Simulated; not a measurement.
**Nudged elastic band run: H$_{3}$W$_{8}$CN$_{8}$**

Input:

```yaml
crystal:
  lattice:
    - [5.78, 0.0, 0.0]
    - [-2.89, 5.005627, 0.0]
    - [0.0, 0.0, 15.245]
  atoms:
    - { symbol: W, position: [0.15011084, 0.32506882, 0.13788365] }
    - { symbol: "N", position: [0.0, 0.0, 0.0655953] }
    - { symbol: W, position: [0.13499164, 0.31765219, 0.32897399] }
    - { symbol: "N", position: [-0.03063953, -0.00970889, 0.2373965] }
    - { symbol: W, position: [0.15063318, 0.82533752, 0.13941317] }
    - { symbol: "N", position: [0.0, 0.5, 0.0655953] }
    - { symbol: W, position: [0.14252271, 0.82141741, 0.32357663] }
    - { symbol: "N", position: [-0.03066829, 0.4793469, 0.23741077] }
    - { symbol: W, position: [0.64876241, 0.32382716, 0.13966149] }
    - { symbol: "N", position: [0.5, 0.0, 0.0655953] }
    - { symbol: W, position: [0.64802537, 0.31646228, 0.3295484] }
    - { symbol: "N", position: [0.478664, -0.01049114, 0.23687545] }
    - { symbol: W, position: [0.64873616, 0.82496422, 0.13968983] }
    - { symbol: "N", position: [0.5, 0.5, 0.0655953] }
    - { symbol: W, position: [0.64839573, 0.83240885, 0.32953491] }
    - { symbol: "N", position: [0.47297486, 0.48660342, 0.23995455] }
    - { symbol: C, position: [0.80875697, 0.15414023, 0.44280904] }
    - { symbol: H, position: [0.7093272, 0.26001669, 0.47310958] }
    - { symbol: H, position: [0.70930645, -0.04958685, 0.4740502] }
    - { symbol: H, position: [1.01945439, 0.26037742, 0.47008017] }
magnetization:
  spin_polarized: true
basis:
  ecutwfc: 420.0
kpoints:
  mp_grid: { grid: [2, 2, 1] }
hamiltonian:
  xc: pbe
  pseudopotentials: { kind: paw, paw: { folder: soft_1 } }
scf:
  occupations: { method: gaussian, width: 0.05 }
  lower_state_search: "off"
neb:
  images: 5
  f_tol: 0.05
  initial_path: idpp
  max_iterations: 24
  spring: 1.0
  constraints: [{ sites: [1, 5, 9, 13] }]
  final_atoms:
    - { symbol: W, position: [0.16189328, 0.33095529, 0.14108769] }
    - { symbol: "N", position: [0.0, 0.0, 0.06559528] }
    - { symbol: W, position: [0.16293916, 0.33138361, 0.32414165] }
    - { symbol: "N", position: [-0.00472636, -0.00686367, 0.23686727] }
    - { symbol: W, position: [0.16165424, 0.83083423, 0.13745606] }
    - { symbol: "N", position: [-1.0e-08, 0.49999998, 0.06559528] }
    - { symbol: W, position: [0.15277223, 0.82657867, 0.33042458] }
    - { symbol: "N", position: [-0.00487403, 0.50208028, 0.23689111] }
    - { symbol: W, position: [0.66163094, 0.33130287, 0.14013858] }
    - { symbol: "N", position: [0.5, 0.0, 0.06559528] }
    - { symbol: W, position: [0.66206526, 0.33903189, 0.32847771] }
    - { symbol: "N", position: [0.49244249, -0.00391595, 0.23823455] }
    - { symbol: W, position: [0.66166003, 0.83025545, 0.14014832] }
    - { symbol: "N", position: [0.49999999, 0.49999998, 0.06559528] }
    - { symbol: W, position: [0.66225515, 0.82251267, 0.32850507] }
    - { symbol: "N", position: [0.49072947, 0.49525947, 0.23592301] }
    - { symbol: C, position: [0.50582939, 0.00215515, 0.42020944] }
    - { symbol: H, position: [0.82977242, -0.33493839, 0.40769806] }
    - { symbol: H, position: [0.28601513, -0.10869478, 0.44956896] }
    - { symbol: H, position: [0.61035425, 0.05612455, 0.48363638] }
  order_check: false
```

Launched with:

```bash
$ dft run input.yaml --threads 2 --pin off --max-ram 5120MiB --backend cpu --events-out ev --progress --plain --runs-dir out
```

Output, in part (warnings, iteration lines):

```
NEB end point (image 0): max|allowed force component| = 2.992e-2 eV/Å (the criterion of neb.relax_end_points is 1.000e-2)
NEB end point (image 6): max|allowed force component| = 1.430e-2 eV/Å (the criterion of neb.relax_end_points is 1.000e-2)
NEB iter   1: max|band force component| = 3.330e0 eV/Å  barrier→ = 4.4558 eV  barrier← = 4.7694 eV  Δτ_max = 0.2000 Å  (108 SCF iters)
NEB iter   2: max|band force component| = 2.370e0 eV/Å  barrier→ = 3.7819 eV  barrier← = 4.0955 eV  Δτ_max = 0.2000 Å  (62 SCF iters)
NEB iter   3: max|band force component| = 5.810e0 eV/Å  barrier→ = 2.9920 eV  barrier← = 3.3056 eV  Δτ_max = 0.1052 Å  (63 SCF iters)
NEB iter   4: max|band force component| = 3.629e0 eV/Å  barrier→ = 2.9340 eV  barrier← = 3.2475 eV  Δτ_max = 0.2000 Å  (57 SCF iters)
NEB iter   5: max|band force component| = 1.675e0 eV/Å  barrier→ = 2.9644 eV  barrier← = 3.2780 eV  Δτ_max = 0.1033 Å  (60 SCF iters)
NEB iter   6: max|band force component| = 2.685e0 eV/Å  barrier→ = 2.8472 eV  barrier← = 3.1608 eV  Δτ_max = 0.0527 Å  (59 SCF iters)
NEB iter   7: max|band force component| = 7.670e-1 eV/Å  barrier→ = 2.7708 eV  barrier← = 3.0844 eV  Δτ_max = 0.1068 Å  (57 SCF iters)
NEB iter   8: max|band force component| = 5.890e-1 eV/Å  barrier→ = 2.6587 eV  barrier← = 2.9723 eV  Δτ_max = 0.1056 Å  (58 SCF iters)
[... lines left out ...]
Error: NEB band did not converge after 24 iterations: max|band force component| = 4.37e-1 eV/Å (threshold 5.0e-2); raise `neb.max_iterations` in a new run, which can start from the last band evaluated (`neb.initial_path`, with `crystal.atoms` and `neb.final_atoms` set to its first and last images), …
```

The run ended unconverged. The band didn't meet its force threshold, so its energies are provisional: the largest band force was still 0.44 eV/Å, and over the last iterations the top moved between 1.35 and 1.43 eV. Neighbouring images lie up to 2.1 Å apart, so the band is torn or far too coarse. Limits of this set-up: coarse k mesh, thin slab, slab without dipole correction.

Final band (atoms are numbered from 1 in the order of the input):

```
image  path coordinate (Å)  energy (eV)  W3–C17 (Å)  C17–H18 (Å)  W7–C17 (Å)
    0                 0.00         0.00        2.38         1.13        3.80
    1                 1.81         1.35        2.34         1.10        3.71
    2                 3.67         0.45        2.74         1.12        3.59
    3                 5.62         0.20        2.42         1.17        3.75
    4                 7.75         0.02        3.53         2.68        2.19
    5                 9.76         0.03        3.59         2.89        2.18
    6                11.77        -0.31        3.60         3.31        2.24
```

Time of the run: 17 min on 2 threads of Arm Neoverse V1, on a shared host, peak memory 1.8 GiB.
